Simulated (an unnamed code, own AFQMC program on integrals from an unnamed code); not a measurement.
# GaSiHO (singlet): AFQMC on the coupled-cluster ladder, cc-pVDZ

How near does AFQMC come to the top of the ladder for GaSiHO (singlet)?


The runs, in order: PBE (unrestricted); r2SCAN (unrestricted); PBE0 (unrestricted); B3LYP (unrestricted); wB97M-V (unrestricted); B2PLYP (unrestricted); CCSD(T) on RHF; CCSDT(Q) on RHF; CCSD(T) on RHF; CCSD(T) on RHF; Phaseless AFQMC, CISD trial on RHF; Phaseless AFQMC, single-determinant trial on RHF; UHF; CCSD(T) on UHF; CCSDT(Q) on UHF; Phaseless AFQMC, CISD trial on UHF; Phaseless AFQMC, single-determinant trial on UHF; Free-projection AFQMC, CISD trial on UHF.

1 further run of the same task is left out (it didn't finish).

**1. The system**

The geometry is a PBE0/def2-TZVP stationary point (not a proven minimum). No spin-orbit coupling is included. The filled d shell of Ga may be among the frozen orbitals whatever the setting's name suggests; the logs give the count.

4 atoms, charge 0, spin multiplicity 1.

Atoms are counted from 1 here; the program's logs count them from 0.

Bond lengths: O1–Ga2 1.730 Å, O1–H4 0.950 Å, Ga2–Si3 2.335 Å. Angles: Ga2–O1–H4 180.0°, O1–Ga2–Si3 180.0°.

As a file:

```mol
GaHOSi
  3D, bonds by distance, orders not assigned

  4  3  0  0  0  0  0  0  0  0999 V2000
    0.0000    0.0000    1.2113 O   0  0
    0.0000    0.0000   -0.5184 Ga  0  0
    0.0000    0.0000   -2.8536 Si  0  0
    0.0000    0.0000    2.1608 H   0  0
  1  2  8  0
  1  4  8  0
  2  3  8  0
M  END
```

**2. PBE (unrestricted)**

File in.yaml:

```yaml
crystal:
  periodic: [false, false, false]
  atoms:
    - {symbol: O, position_ang: [0.000000, 0.000000, 1.211275]}
    - {symbol: Ga, position_ang: [0.000000, 0.000000, -0.518425]}
    - {symbol: Si, position_ang: [0.000000, 0.000000, -2.853625]}
    - {symbol: H, position_ang: [0.000000, 0.000000, 2.160775]}
basis:
  gaussian: {orbitals: cc-pVDZ}
magnetization: {spin_polarized: true, initial_magnetization: 0}
hamiltonian: {xc: {name: PBE}}
output: {orbitals: {seedname: orbitals}}
```

Launch:

```
dft run in.yaml --threads 1 --pin off --events-out ev --progress --plain --max-ram 1843MiB
```

Output:

```text
Functional definition: PBE
  name "PBE"
  cite "Perdew, Burke & Ernzerhof, Phys. Rev. Lett. 77, 3865 (1996) doi:10.1103/PhysRevLett.77.3865"
  parent pbe
  parameter kappa = 0.804
  parameter beta = 0.06672455060314922
  exchange = pbe_x(kappa = kappa, mu = beta*pi^2/3)
  correlation = pbe_c(beta = beta)
809 factors; their error is unknown
mean field evaluation 1: about -62294.9003 eV, gradient 4.3e1 eV
mean field evaluation 2: about -62173.0099 eV, gradient 1.3e2 eV
mean field evaluation 4: about -62297.4182 eV, gradient 2.0e1 eV
mean field evaluation 8: about -62301.5940 eV, gradient 1.7e0 eV
mean field evaluation 16: about -62301.6040 eV, gradient 3.6e-2 eV
mean field evaluation 32: about -62301.5266 eV, gradient 3.1e0 eV
mean field evaluation 64: about -62301.5946 eV, gradient 7.7e-1 eV
mean field evaluation 96: about -62302.1107 eV, gradient 3.9e0 eV
mean field evaluation 128: about -62302.3400 eV, gradient 4.7e-5 eV
mean field -62302.34003662 eV, -2289.5687663030 hartree, gradient 4.7e-5 eV, S^2 1.006997; 11 other end points of the search recorded, 0 dependent functions left out
reference -62302.34006788 eV, -2289.5687674517 hartree; 27, 27 occupied and 37, 37 virtual orbitals, 809 factors
Total energy: -62302.34006788 eV, -2289.5687674517 hartree
```

It took 16 s on 1 thread of Arm Neoverse V1, shared host.

From the report: ⟨S²⟩ of the determinant 1.007 (pure singlet: 0.00). The determinant is far from a pure spin state, so its energy mixes those of several spin states (harmless only where they are near-degenerate, as at dissociation).

**3. r2SCAN (unrestricted)**

Edit in.yaml of step 2 so:

```diff
@@ -10,3 +10,2 @@
 magnetization: {spin_polarized: true, initial_magnetization: 0}
-hamiltonian: {xc: {name: PBE}}
-output: {orbitals: {seedname: orbitals}}
+hamiltonian: {xc: {name: r2SCAN}}
```

Launched as before.

Output (excerpt; [...] marks lines left out):

```text
Functional definition: r2SCAN
  name "r2SCAN"
  cite "Furness, Kaplan, Ning, Perdew & Sun, J. Phys. Chem. Lett. 11, 8208 (2020) doi:10.1021/acs.jpclett.0c02405"
  cite "Furness, Kaplan, Ning, Perdew & Sun, J. Phys. Chem. Lett. 11, 9248 (2020) doi:10.1021/acs.jpclett.0c03077"
  parent r2scan
[...]
809 factors; their error is unknown
[...]
mean field -62314.35128298 eV, -2290.0101714653 hartree, gradient 5.1e-5 eV, S^2 1.013531; 7 other end points of the search recorded, 0 dependent functions left out
reference -62314.35129573 eV, -2290.0101719338 hartree; 27, 27 occupied and 37, 37 virtual orbitals, 809 factors
Total energy: -62314.35129573 eV, -2290.0101719338 hartree
```

Run time: 24 s. Hardware: 1 thread of Arm Neoverse V1, shared host.

From the report: ⟨S²⟩ of the determinant 1.014 (pure singlet: 0.00). The determinant is far from a pure spin state, so its energy mixes those of several spin states (harmless only where they are near-degenerate, as at dissociation).

**4. PBE0 (unrestricted)**

Edit in.yaml of step 3 so:

```diff
@@ -10,2 +10,3 @@
 magnetization: {spin_polarized: true, initial_magnetization: 0}
-hamiltonian: {xc: {name: r2SCAN}}
+hamiltonian: {xc: {name: PBE0}}
+output: {orbitals: {seedname: orbitals}}
```

Same command.

Output (excerpt; [...] marks lines left out):

```text
Functional definition: PBE0
  name "PBE0"
  cite "Adamo & Barone, J. Chem. Phys. 110, 6158 (1999) doi:10.1063/1.478522"
  cite "Perdew, Burke & Ernzerhof, Phys. Rev. Lett. 77, 3865 (1996) doi:10.1103/PhysRevLett.77.3865"
  parent pbe
[...]
680 factors; integrals over basis functions are off by at most 1.4e-3 eV
[...]
mean field -62304.01527686 eV, -2289.6303302464 hartree, gradient 8.5e-5 eV, S^2 1.009103; 5 other end points of the search recorded, 0 dependent functions left out
reference -62304.01530057 eV, -2289.6303311175 hartree; 27, 27 occupied and 37, 37 virtual orbitals, 680 factors
Total energy: -62304.01530057 eV, -2289.6303311175 hartree
```

It took 14 s on 1 thread of Arm Neoverse V1, shared host.

From the report: ⟨S²⟩ of the determinant 1.009 (pure singlet: 0.00). The determinant is far from a pure spin state, so its energy mixes those of several spin states (harmless only where they are near-degenerate, as at dissociation).

**5. B3LYP (unrestricted)**

Edit in.yaml of step 4 so:

```diff
@@ -10,3 +10,2 @@
 magnetization: {spin_polarized: true, initial_magnetization: 0}
-hamiltonian: {xc: {name: PBE0}}
-output: {orbitals: {seedname: orbitals}}
+hamiltonian: {xc: {name: B3LYP}}
```

The command is unchanged.

Output (excerpt; [...] marks lines left out):

```text
Functional definition: B3LYP
  name "B3LYP"
  cite "Stephens, Devlin, Chabalowski & Frisch, J. Phys. Chem. 98, 11623 (1994) doi:10.1021/j100096a001"
  cite "Becke, Phys. Rev. A 38, 3098 (1988) doi:10.1103/PhysRevA.38.3098"
  cite "Lee, Yang & Parr, Phys. Rev. B 37, 785 (1988) doi:10.1103/PhysRevB.37.785"
  cite "Vosko, Wilk & Nusair, Can. J. Phys. 58, 1200 (1980) doi:10.1139/p80-159"
[...]
680 factors; integrals over basis functions are off by at most 1.4e-3 eV
[...]
mean field -62318.20201951 eV, -2290.1516834224 hartree, gradient 5.6e-5 eV, S^2 1.006457; 5 other end points of the search recorded, 0 dependent functions left out
reference -62318.20221631 eV, -2290.1516906548 hartree; 27, 27 occupied and 37, 37 virtual orbitals, 680 factors
Total energy: -62318.20221631 eV, -2290.1516906548 hartree
```

Wall time 14 s (1 thread of Arm Neoverse V1, shared host).

From the report: ⟨S²⟩ of the determinant 1.006 (pure singlet: 0.00). The determinant is far from a pure spin state, so its energy mixes those of several spin states (harmless only where they are near-degenerate, as at dissociation).

**6. wB97M-V (unrestricted)**

Edit in.yaml of step 5 so:

```diff
@@ -10,2 +10,3 @@
 magnetization: {spin_polarized: true, initial_magnetization: 0}
-hamiltonian: {xc: {name: B3LYP}}
+hamiltonian: {xc: {name: wB97M-V}}
+output: {orbitals: {seedname: orbitals}}
```

The command is unchanged.

Output (excerpt; [...] marks lines left out):

```text
Functional definition: wB97M-V
  name "wB97M-V"
  cite "Mardirossian & Head-Gordon, J. Chem. Phys. 144, 214110 (2016) doi:10.1063/1.4952647"
  cite "Becke, J. Chem. Phys. 107, 8554 (1997) doi:10.1063/1.475007"
  cite "Vydrov & Van Voorhis, J. Chem. Phys. 133, 244103 (2010) doi:10.1063/1.3521275"
  # Of w^i u^j: cxij and so on, Table III.
[...]
  gx(w, u) = 1 - cx + cx01*u + cx10*w
  gss(w, u) = css00 + css04*u^4 + css10*w + css20*w^2 + css43*w^4*u^3
  gos(w, u) = cos00 + cos10*w + (cos20 + cos21*u)*w^2 + (cos60 + cos61*u)*w^6
[...]
      + integral(e_c_pw_mod_opposite_spin*gos(b97_w_opposite, b97_u_opposite)) + vv10(b, c)
680 factors; integrals over basis functions are off by at most 1.4e-3 eV
187 factors; integrals over basis functions are off by at most 1.3e-5 eV
[...]
mean field -62312.31209358 eV, -2289.9352326369 hartree, gradient 5.4e-5 eV, S^2 1.002229; 5 other end points of the search recorded, 0 dependent functions left out
reference -62312.31213126 eV, -2289.9352340215 hartree; 27, 27 occupied and 37, 37 virtual orbitals, 680 factors
Total energy: -62312.31213126 eV, -2289.9352340215 hartree
```

Wall time 47 s (1 thread of Arm Neoverse V1, shared host); peak memory 0.3 GiB.

From the report: ⟨S²⟩ of the determinant 1.002 (pure singlet: 0.00). The determinant is far from a pure spin state, so its energy mixes those of several spin states (harmless only where they are near-degenerate, as at dissociation).

**7. B2PLYP (unrestricted)**

Edit in.yaml of step 6 so:

```diff
@@ -10,3 +10,3 @@
 magnetization: {spin_polarized: true, initial_magnetization: 0}
-hamiltonian: {xc: {name: wB97M-V}}
-output: {orbitals: {seedname: orbitals}}
+hamiltonian: {xc: {name: B2PLYP}}
+correlation: {electrons: outside_noble_gas}
```

Same command.

Output (excerpt; [...] marks lines left out):

```text
Functional definition: B2PLYP
  name "B2PLYP"
  cite "Grimme, J. Chem. Phys. 124, 034108 (2006) doi:10.1063/1.2148954"
  cite "Becke, Phys. Rev. A 38, 3098 (1988) doi:10.1103/PhysRevA.38.3098"
  cite "Lee, Yang & Parr, Phys. Rev. B 37, 785 (1988) doi:10.1103/PhysRevB.37.785"
[...]
680 factors; integrals over basis functions are off by at most 1.4e-3 eV
[...]
mean field -62297.10226843 eV, -2289.3762818723 hartree, gradient 1.4e-6 eV, S^2 1.011091; 4 other end points of the search recorded, 0 dependent functions left out
20 core orbitals not correlated, not the lowest: weight in the atoms' cores, before any rotation towards them, 0.830 or more for the frozen orbitals, at most 0.156 for the correlated occupied ones
reference -62297.10239237 eV, -2289.3762864270 hartree; 7, 7 occupied and 37, 37 virtual orbitals, 680 factors
second order -10.20384324 eV of doubles, -0.00000000 eV of singles
Total energy: -62299.85743005 eV, -2289.4775321941 hartree
```

Run time: 11 s. Hardware: 1 thread of Arm Neoverse V1, shared host.

From the report: ⟨S²⟩ of the determinant 1.011 (pure singlet: 0.00). The determinant is far from a pure spin state, so its energy mixes those of several spin states (harmless only where they are near-degenerate, as at dissociation).

**8. CCSD(T) on RHF**

Edit in.yaml of step 7 so:

```diff
@@ -9,4 +9,3 @@
   gaussian: {orbitals: cc-pVDZ}
-magnetization: {spin_polarized: true, initial_magnetization: 0}
-hamiltonian: {xc: {name: B2PLYP}}
-correlation: {electrons: outside_noble_gas}
+magnetization: {spin_polarized: false}
+correlation: {method: ccsd_t, electrons: outside_noble_gas, hamiltonian_folder: ham}
```

Same command.

Output (excerpt; [...] marks lines left out):

```text
Functional definition: HF
  name "HF"
  cite "Fock, Z. Phys. 61, 126 (1930) doi:10.1007/BF01340294"
  parent pbe
[...]
680 factors; integrals over basis functions are off by at most 1.4e-3 eV
[...]
mean field -62246.48252595 eV, -2287.5160406474 hartree, gradient 2.7e-6 eV, S^2 0.000000; 1 other end points of the search recorded, 0 dependent functions left out; unrestricted orbitals would lower it
unrestricted determinant -62247.50028026 eV, -2287.5534424284 hartree, S^2 1.0217
20 core orbitals not correlated, not the lowest: weight in the atoms' cores, before any rotation towards them, 0.745 or more for the frozen orbitals, at most 0.250 for the correlated occupied ones
reference -62246.48252595 eV, -2287.5160406474 hartree; 7, 7 occupied and 37, 37 virtual orbitals, 680 factors
second order -8.45923840 eV of doubles, -0.00000000 eV of singles
cycle   1  -8.82625733 eV  change   -3.7e-1 eV  update   1.1e-1
[...]
cycle  15  -9.27816098 eV  change   -1.0e-5 eV  update   4.1e-6
perturbative correction -0.31140703 eV, -0.0114439973 hartree
Total energy: -62256.07209396 eV, -2287.8684507719 hartree
```

It took 3 s on 1 thread of Arm Neoverse V1, shared host.

From the report: correlation -9.5896 eV; T1 0.020; largest double amplitude 0.16.

This run also writes the integrals to the folder ham.

**9. CCSDT(Q) on RHF**

Edit in.yaml of step 8 so:

```diff
@@ -10,2 +10,2 @@
 magnetization: {spin_polarized: false}
-correlation: {method: ccsd_t, electrons: outside_noble_gas, hamiltonian_folder: ham}
+correlation: {method: ccsdt_q, electrons: outside_noble_gas}
```

Launched as before.

Output (excerpt; [...] marks lines left out):

```text
Functional definition: HF
  name "HF"
  cite "Fock, Z. Phys. 61, 126 (1930) doi:10.1007/BF01340294"
  parent pbe
[...]
1190 factors; integrals over basis functions are off by at most 1.4e-7 eV
[...]
mean field -62246.48286098 eV, -2287.5160529597 hartree, gradient 2.9e-6 eV, S^2 0.000000; 1 other end points of the search recorded, 0 dependent functions left out; unrestricted orbitals would lower it
[...]
unrestricted determinant -62247.50062048 eV, -2287.5534549314 hartree, S^2 1.0217
20 core orbitals not correlated, not the lowest: weight in the atoms' cores, before any rotation towards them, 0.745 or more for the frozen orbitals, at most 0.250 for the correlated occupied ones
reference -62246.48286098 eV, -2287.5160529597 hartree; 7, 7 occupied and 37, 37 virtual orbitals, 1190 factors
second order -8.45927823 eV of doubles, -0.00000000 eV of singles
cycle   1  -8.82627634 eV  change   -3.7e-1 eV  update   1.2e-1
[...]
cycle  28  -9.71453459 eV  change    2.5e-7 eV  update   3.1e-7
perturbative correction -0.09731643 eV, -0.0035763129 hartree
WARN: these amplitudes may be one of several solutions (largest doubles amplitude 0.70, level shift 0.00 eV)
Total energy: -62256.29471200 eV, -2287.8766318338 hartree
```

Run time: 29 s. Hardware: 1 thread of Arm Neoverse V1, shared host; peak memory 0.39 GiB.

From the report: correlation -9.8119 eV; T1 0.021; largest double amplitude 0.70. The report flags that the cluster equations may have other roots.

**10. CCSD(T) on RHF**

Edit in.yaml of step 9 so:

```diff
@@ -8,4 +8,4 @@
 basis:
-  gaussian: {orbitals: cc-pVDZ}
+  gaussian: {orbitals: def2-TZVPP}
 magnetization: {spin_polarized: false}
-correlation: {method: ccsdt_q, electrons: outside_noble_gas}
+correlation: {method: ccsd_t, electrons: outside_noble_gas}
```

Same command.

Output (excerpt; [...] marks lines left out):

```text
Functional definition: HF
  name "HF"
  cite "Fock, Z. Phys. 61, 126 (1930) doi:10.1007/BF01340294"
  parent pbe
[...]
855 factors; integrals over basis functions are off by at most 1.4e-3 eV
[...]
mean field -62248.43197547 eV, -2287.5876815959 hartree, gradient 2.6e-6 eV, S^2 0.000000; 1 other end points of the search recorded, 0 dependent functions left out; unrestricted orbitals would lower it
unrestricted determinant -62249.48771881 eV, -2287.6264794481 hartree, S^2 1.0326
20 core orbitals not correlated, not the lowest: weight in the atoms' cores, before any rotation towards them, 0.812 or more for the frozen orbitals, at most 0.180 for the correlated occupied ones
reference -62248.43197547 eV, -2287.5876815959 hartree; 7, 7 occupied and 108, 108 virtual orbitals, 855 factors
second order -10.69401272 eV of doubles, -0.00000000 eV of singles
cycle   1  -10.92538325 eV  change   -2.3e-1 eV  update   1.0e-1
[...]
cycle  15  -11.38379427 eV  change   -9.0e-6 eV  update   3.4e-6
perturbative correction -0.51538697 eV, -0.0189401219 hartree
Total energy: -62260.33115671 eV, -2288.0249684409 hartree
```

Run time: 14 s. Hardware: 1 thread of Arm Neoverse V1, shared host; peak memory 0.44 GiB.

From the report: correlation -11.8992 eV; T1 0.017; largest double amplitude 0.15.

**11. CCSD(T) on RHF**

Edit in.yaml of step 10 so:

```diff
@@ -8,3 +8,3 @@
 basis:
-  gaussian: {orbitals: def2-TZVPP}
+  gaussian: {orbitals: "def2-QZVPP.json"}
 magnetization: {spin_polarized: false}
```

The command is unchanged.

Output (excerpt; [...] marks lines left out):

```text
Functional definition: HF
  name "HF"
  cite "Fock, Z. Phys. 61, 126 (1930) doi:10.1007/BF01340294"
  parent pbe
[...]
1562 factors; integrals over basis functions are off by at most 1.2e-3 eV
[...]
mean field -62249.85329387 eV, -2287.6399140836 hartree, gradient 2.8e-6 eV, S^2 0.000000; 2 other end points of the search recorded, 0 dependent functions left out; unrestricted orbitals would lower it
[...]
unrestricted determinant -62250.91022299 eV, -2287.6787555124 hartree, S^2 1.0345
20 core orbitals not correlated, not the lowest: weight in the atoms' cores, before any rotation towards them, 0.812 or more for the frozen orbitals, at most 0.180 for the correlated occupied ones
reference -62249.85329387 eV, -2287.6399140836 hartree; 7, 7 occupied and 219, 219 virtual orbitals, 1562 factors
second order -11.54189396 eV of doubles, -0.00000000 eV of singles
cycle   1  -11.61325818 eV  change   -7.1e-2 eV  update   9.9e-2
[...]
cycle  15  -12.07451864 eV  change   -8.5e-6 eV  update   3.7e-6
perturbative correction -0.58527307 eV, -0.0215083886 hartree
Total energy: -62262.51308557 eV, -2288.1051528476 hartree
```

Run time: 6.4 min. Hardware: 1 thread of Arm Neoverse V1, shared host; peak memory 1.5 GiB.

From the report: correlation -12.6598 eV; T1 0.017; largest double amplitude 0.14.

**12. Phaseless AFQMC, CISD trial on RHF**

It reads the integrals that the CCSD(T) run on this determinant wrote.

Launch:

```
afqmc ham --method phaseless --trial cisd --walkers 60 --populations 1 --least-time 40 --time-step 0.005 --steps-per-block 50 --equilibration-blocks 28 --max-blocks 300 --target-error 0.00045 --factor-cut 1e-05 --seed 5308 --release-times 0.24,0.51,0.99,1.62,2.4 --release-step 0.03 --release-every 4 --taylor-order 6
```

Output:

```text
orbitals 44  electrons 7 7  factors 337 of 680
reference energy -2287.51604065 Eh
CCSD correlation -0.34096588 Eh in 16 cycles, weight of the determinant in the CISD state 0.8112
energy of the start -2287.857006 Eh
 block  time / (1/Eh)  mean weight  energy / Eh
     1     0.250  0.9998  -2287.850302
     2     0.500  0.9987  -2287.852216
     3     0.750  0.9967  -2287.855809
     4     1.000  1.0012  -2287.860685
     5     1.250  1.0006  -2287.860185
     6     1.500  1.0009  -2287.853172
     7     1.750  0.9997  -2287.855821
     8     2.000  1.0016  -2287.866838
     9     2.250  0.9991  -2287.872951
    10     2.500  0.9953  -2287.871672
    17     4.250  1.0009  -2287.878320
    25     6.250  0.9993  -2287.870889
    33     8.250  1.0018  -2287.874316
    41    10.250  0.9999  -2287.878925
    49    12.250  1.0009  -2287.864684
    57    14.250  0.9960  -2287.879490
    65    16.250  1.0004  -2287.879599
    73    18.250  1.0028  -2287.869029
    81    20.250  1.0005  -2287.877687
    89    22.250  1.0007  -2287.864420
    97    24.250  1.0040  -2287.882438
   105    26.250  1.0051  -2287.870501
   113    28.250  1.0027  -2287.865654
   121    30.250  0.9992  -2287.875759
   129    32.250  1.0027  -2287.876280
   137    34.250  0.9995  -2287.867110
   145    36.250  0.9986  -2287.872363
   153    38.250  0.9999  -2287.873014
   161    40.250  1.0017  -2287.875433
   169    42.250  1.0003  -2287.880482
   177    44.250  1.0012  -2287.867919
   185    46.250  1.0013  -2287.866113
   193    48.250  0.9993  -2287.868011
   201    50.250  0.9992  -2287.864878
   209    52.250  1.0014  -2287.913282
   217    54.250  0.9968  -2287.909559
   225    56.250  0.9984  -2287.864181
   233    58.250  0.9983  -2287.880386
   241    60.250  0.9988  -2287.874267
   249    62.250  1.0030  -2287.854812
   257    64.250  0.9972  -2287.877933
   265    66.250  1.0015  -2287.863122
   273    68.250  0.9980  -2287.875335
   281    70.250  1.0009  -2287.909208
   289    72.250  1.0010  -2287.869000
   297    74.250  1.0015  -2287.891658
   305    76.250  1.0001  -2287.895274
   313    78.250  1.0014  -2287.865089
   321    80.250  0.9975  -2287.879751
blocks merged  error / Eh  count
     1  0.000786  300
     2  0.000939  150
     4  0.001087  75
     8  0.001263  37
    16  0.001592  18
    32  0.001682  9
released: time / (1/Eh)  energy / Eh  error  mean overlap
  0.24  -2287.871464  0.001587  0.9951
  0.51  -2287.871679  0.001000  0.9892
  0.99  -2287.873044  0.001224  0.9967
  1.62  -2287.872931  0.002376  0.9729
  2.40  -2287.869943  0.002896  0.9859
energy -2287.872992 +/- 0.001592 Eh
```

Energy -62256.1957 ± 0.0433 eV. The run doesn't count as converged. Caveats: constraint bias not in the error; error not settled; error above the target.

(Continued in part 2 of 2.)
